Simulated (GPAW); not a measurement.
# Ge2W (I4/mmm) in GPAW: single point with RPBE

Aim: the single point of Ge2W with RPBE.

Program: GPAW 26.7.0. These are calculated values, not measurements. Logs are shortened: lines on timing, memory, paths and dates and some standing lists are left out, and cuts for length are marked. The log counts tension as positive stress, the text compression.

### 1 The cell of the first run

It takes space group I4/mmm (No. 139, tetragonal). The conventional cell has a = 3.320 Å, b = 3.320 Å, c = 8.192 Å, α = 90.00°, β = 90.00°, γ = 90.00°. W (site symmetry 4/mmm) is surrounded by 10 Ge at 2.72 to 2.73 Å. Ge (site symmetry 4mm) has 5 Ge at 2.72 to 2.73 Å and 5 W at 2.72 to 2.73 Å as nearest neighbours.

### 2 Single point, RPBE (the cell as VASP's run set it)

The input, run.py:

```python
from ase import Atoms
from ase.dft.bandgap import bandgap
from ase.io import write
from ase.units import GPa
from gpaw import GPAW, PW

atoms = Atoms(['W', 'Ge', 'Ge'],
              cell=[[4.7210609, 0.0, 0.0],
                    [2.3863314307, 4.0735535254, 0.0],
                    [-3.5536961654, -2.0367767627, 2.3475945144]],
              scaled_positions=[[0.0, 0.0, 0.0],
                                [0.6667, 0.6667, 0.0],
                                [0.3333, 0.3333, 0.0]],
              pbc=True)

calc = GPAW(mode=PW(600),
            xc='RPBE',
            kpts={'size': (11, 11, 11), 'gamma': True},
            occupations={'name': 'methfessel-paxton', 'order': 0, 'width': 0.02},
            nbands=23,
            convergence={'density': 1e-05, 'energy': 1e-05},
            maxiter=150,
            txt='gpaw.txt')
atoms.calc = calc
energy = atoms.get_potential_energy()
forces = atoms.get_forces()
stress = atoms.get_stress()
calc.write('gs.gpw')
write('result.traj', atoms)
print(f'Energy: {energy:.6f} eV')
print('Forces (eV/A):')
print(forces.round(4))
print('Stress (GPa):', (stress / GPa).round(3))
print('Fermi level:', round(calc.get_fermi_level(), 4), 'eV')
print(f'Gap: {bandgap(calc)[0]:.4f} eV, direct: {bandgap(calc, direct=True)[0]:.4f} eV')
```

Potentials or basis: the program's PAW data sets (release 1.2.1) made for this functional, pw.

Launch:

```
$ OMP_NUM_THREADS=1 python run.py
```

gpaw.txt:

```text
__  _  _
 | _ |_)|_||  |
 |__||  | ||/\| - 26.7.0

Input parameters:
  mode=PW(ecut=600.0),
  convergence={'density': 1e-05, 'energy': 1e-05},
  kpts=MonkhorstPack(size=(11, 11, 11), gamma=True),
  maxiter=150,
  nbands=23,
  occupations=Occupations(name='methfessel-paxton', order=0, width=0.02),
  xc=XC(name='RPBE')

Diagonalizing LCAO Hamiltonian
Converting LCAO to pw mode

                    Ge
       W     Ge

Atoms  # Å, Bohr magnetons
|   | symbol |        x |        y |        z |    initial magnetic moments |
|---|--------|----------|----------|----------|-----------------------------|
| 0 |      W | 0.000000 | 0.000000 | 0.000000 | ( 0.0000,  0.0000,  0.0000) |
| 1 |     Ge | 4.738498 | 2.715838 | 0.000000 | ( 0.0000,  0.0000,  0.0000) |
| 2 |     Ge | 2.368894 | 1.357715 | 0.000000 | ( 0.0000,  0.0000,  0.0000) |

Unit cell  # Å
| periodic |         x |         y |        z |  lengths |     angles |
|----------|-----------|-----------|----------|----------|------------|
|      yes |  4.721061 |  0.000000 | 0.000000 | 4.721061 | 138.827637 |
|      yes |  2.386331 |  4.073554 | 0.000000 | 4.721061 | 138.827637 |
|      yes | -3.553696 | -2.036777 | 2.347595 | 4.721061 |  59.637770 |

Number of symmetries: 16
Symmetry operations  # r_c * U_cc + t_c -> r_c
|    | kind |            matrix            |
|----|------|------------------------------|
|  0 |  σ   |  1, 1, 1,  0, 0,-1,  0,-1, 0 |
|  1 |  C4  |  1, 1, 1,  0, 0,-1, -1, 0, 0 |
|  2 |  E   |  1, 0, 0,  0, 1, 0,  0, 0, 1 |
|  3 |  σ   |  1, 0, 0,  0, 1, 0, -1,-1,-1 |
|  4 |  σ   |  0, 1, 0,  1, 0, 0,  0, 0, 1 |
|  5 |  C2  |  0, 1, 0,  1, 0, 0, -1,-1,-1 |
|  6 |  C2  |  0, 0, 1, -1,-1,-1,  1, 0, 0 |
|  7 |  S4  |  0, 0, 1, -1,-1,-1,  0, 1, 0 |
|  8 |  C4  |  0, 0,-1,  1, 1, 1,  0,-1, 0 |
|  9 |  σ   |  0, 0,-1,  1, 1, 1, -1, 0, 0 |
| 10 |  σ   |  0,-1, 0, -1, 0, 0,  1, 1, 1 |
| 11 |  C2  |  0,-1, 0, -1, 0, 0,  0, 0,-1 |
| 12 |  C2  | -1, 0, 0,  0,-1, 0,  1, 1, 1 |
| 13 |  i   | -1, 0, 0,  0,-1, 0,  0, 0,-1 |
| 14 |  S4  | -1,-1,-1,  0, 0, 1,  1, 0, 0 |
| 15 |  C2  | -1,-1,-1,  0, 0, 1,  0, 1, 0 |

BZ-sampling:
  Number of BZ points: 1331
  Number of IBZ points: 126

  Monkhorst-Pack size: [11, 11, 11]
  Monkhorst-Pack shift: [0, 0, 0]

K-points  # in reciprocal-cell coordinates
|     |                                coordinates |     weight |
|-----|--------------------------------------------|------------|
|   0 | (  0.00000000,   0.00000000,   0.00000000) | 0.00075131 |
|   1 | (  0.09090909,  -0.09090909,   0.00000000) | 0.00300526 |
|   2 | (  0.09090909,  -0.09090909,   0.09090909) | 0.00300526 |
|   3 | (  0.09090909,   0.00000000,   0.00000000) | 0.00601052 |
|   4 | (  0.09090909,   0.09090909,  -0.09090909) | 0.00150263 |
|   5 | (  0.18181818,  -0.18181818,   0.00000000) | 0.00300526 |
|   6 | (  0.18181818,  -0.18181818,   0.09090909) | 0.00601052 |
|   7 | (  0.18181818,  -0.18181818,   0.18181818) | 0.00300526 |
|   8 | (  0.18181818,  -0.09090909,   0.00000000) | 0.01202104 |
|   9 | (  0.18181818,  -0.09090909,   0.09090909) | 0.00601052 |
| ... |                                            |            |
| 125 | (  0.45454545,   0.45454545,   0.45454545) | 0.00601052 |

Plane wave coefficients: 1532
Cutoff: 600.0 eV

Spin-components: 1 (collinear spins)
Bands:           23
Projectors:      16
Spin-degeneracy: 2
Datatype:        complex128

Parallelization:
  kpt:    1
  domain: 1
  band:   1

Density:
  Valence electrons: 22.0
  Components: 1
  Grid points: [27 27 27]
  Charge: 0.0  # |e|

Potential:
  Grid points: [27 27 27]

species:
  W:
    name:    Tungsten
    Z:       74.0
    valence: 14
    core:    60
    charge:  0.0  # [|e|]
    compensation charges:
      type: gauss
      rc: 0.40  # [Å]
      lmax: 2
    cutoffs:
      filter: 2.36  # [Å]
      core: 3.02  # [Å]
    projectors
    | kind |    occ | energy [eV] | rcut [Å] |
    |------|--------|-------------|----------|
    |   5s |  2.000 |     -78.791 |    1.344 |
    |   6s |  2.000 |      -5.630 |    1.344 |
    |   5p |  6.000 |     -43.201 |    1.355 |
    |   6p |  0.000 |      -1.361 |    1.355 |
    |   5d |  4.000 |      -4.443 |    1.228 |
    |    d |        |      22.768 |    1.228 |

    Using partial waves for W as LCAO basis

  Ge:
    name:    Germanium
    Z:       32.0
    valence: 4
    core:    28
    charge:  0.0  # [|e|]
    compensation charges:
      type: gauss
      rc: 0.32  # [Å]
      lmax: 2
    cutoffs:
      filter: 1.77  # [Å]
      core: 3.42  # [Å]
    projectors
    | kind |    occ | energy [eV] | rcut [Å] |
    |------|--------|-------------|----------|
    |   4s |  2.000 |     -11.662 |    1.005 |
    |   4p |  2.000 |      -3.859 |    1.005 |
    |    s |        |      15.549 |    1.005 |
    |    p |        |      23.352 |    1.005 |
    |    d |        |       0.000 |    1.005 |

    Using partial waves for Ge as LCAO basis

Reference energy: -552992.326587  # eV

eigensolver:
  PPCG
  Converge bands: occupied
  niter=2

density mixing:
  MSR1-Mixer
  Pratt-step length: 0.05
  Maximum mixing coefficient: 0.75
  Old densities: 10
  SVD Regularization: 0.005
  Good broyden scale: 1.0
  Trust region scale: 1.0
  Backstep threshold: 4.0
  History deletion threshold: 6.0
  Fourier metric: weight=20.0, sigma=0.015

occupation numbers:
  Methfessel-Paxton:
    width: 0.0200  # eV
    order: 0

poisson solver:
  ecut: 4800.0  # eV

xc functional:
  name: RPBE with 2 nearest neighbor stencil

convergence criteria:
- Maximum integral of absolute [dens]ity change: 1e-05 electrons / valence electron
- Maximum [total energy] change in last 3 cyles: 1e-05 eV / valence electron
- Maximum integral of absolute [eigenst]ate change: 4e-08 eV^2 / valence electron
maximum number of iterations: 150

SCF iterations
|iter     | |      energy | eigst |  dens |
|---------|-|-------------|-------|-------|
|iter:   1| |  -19.150888 | -0.09 |       |
|iter:   2| |  -19.136857 | -2.78 | -1.20 |
|iter:   3| |  -19.042068 | -2.33 | -1.23 |
|iter:   4| |  -19.045849 | -3.47 | -1.85 |
|iter:   5| |  -19.046492 | -4.70 | -2.37 |
|iter:   6| |  -19.046509 | -5.82 | -3.22 |
|iter:   7| |  -19.046508c| -7.11 | -3.84 |
|iter:   8| |  -19.046508c| -7.87c| -4.15 |
|iter:   9| |  -19.046508c| -8.61c| -5.13c|

Converged in 9 steps
Energy contributions relative to reference atoms: (reference = -552992.326587)

Energy contributions:
  Kinetic:          32.667958
  Coulomb:         -27.711202
  Zero:             -0.035970
  External:          0.000000
  Xc:              -23.967228
  Entropy:          -0.000132
  Spinorbit:         0.000000
  ----------------------------
  Free energy:     -19.046573
  Extrapolated:    -19.046508

dipole moment: (9.892785, 5.669982, -23.925655)  # |e|*Ang

Fermi level: 12.530
Eigenvalues  # (at kpt = [0.000, 0.000, 0.000])
| band index |      eig [eV] | occ [0-2] |
|------------|---------------|-----------|
|          0 |       -61.339 |     2.000 |
|        ... |               |           |
|          2 |       -25.807 |     2.000 |
|          3 |       -25.807 |     2.000 |
|          4 |        -1.619 |     2.000 |
|          5 |         6.228 |     2.000 |
|          6 |         7.664 |     2.000 |
|          7 |         9.723 |     2.000 |
|          8 |         9.910 |     2.000 |
|          9 |         9.910 |     2.000 |
|         10 |        13.279 |     0.000 |
|         11 |        14.681 |     0.000 |
|         12 |        16.063 |     0.000 |
|         13 |        16.063 |     0.000 |
|         14 |        16.517 |     0.000 |
|         15 |        17.179 |     0.000 |
|         16 |        17.770 |     0.000 |
|         17 |        17.770 |     0.000 |
|        ... |               |           |
|         22 |        28.536 |     0.000 |

No gap
No difference between direct/indirect transitions

Forces  # eV/Ang
|        x |        y |       z |
|----------|----------|---------|
| -0.00000 |  0.00000 | 0.00000 |  # W    0
| -0.49371 | -0.28297 | 0.00000 |  # Ge   1
|  0.49371 |  0.28297 | 0.00000 |  # Ge   2

Stress tensor  # eV/Ang^3
|         x |         y |         z |
|-----------|-----------|-----------|
| -0.045366 | -0.001058 | -0.000000 |
| -0.001058 | -0.044127 | -0.000000 |
| -0.000000 | -0.000000 | -0.043521 |

# Writing to gs.gpw (mode='')
```

Run time: 1.9 min. Hardware: 1 thread of Arm Neoverse V1, shared host; peak memory 0.26 GiB.

Results:

```
Free energy            : -19.0466 eV
Pressure               : 7.1 GPa
Largest force          : 0.569 eV/Å
Band gap on the k mesh : none (metal or under the smearing width)
```

Forces in eV/Å, atoms in the order of the input:
```
W    0.000  0.000  0.000
Ge  -0.494 -0.283  0.000
Ge   0.494  0.283  0.000
```

Caveat: the cell's inner coordinates are idealised or old, which leaves forces on the atoms.
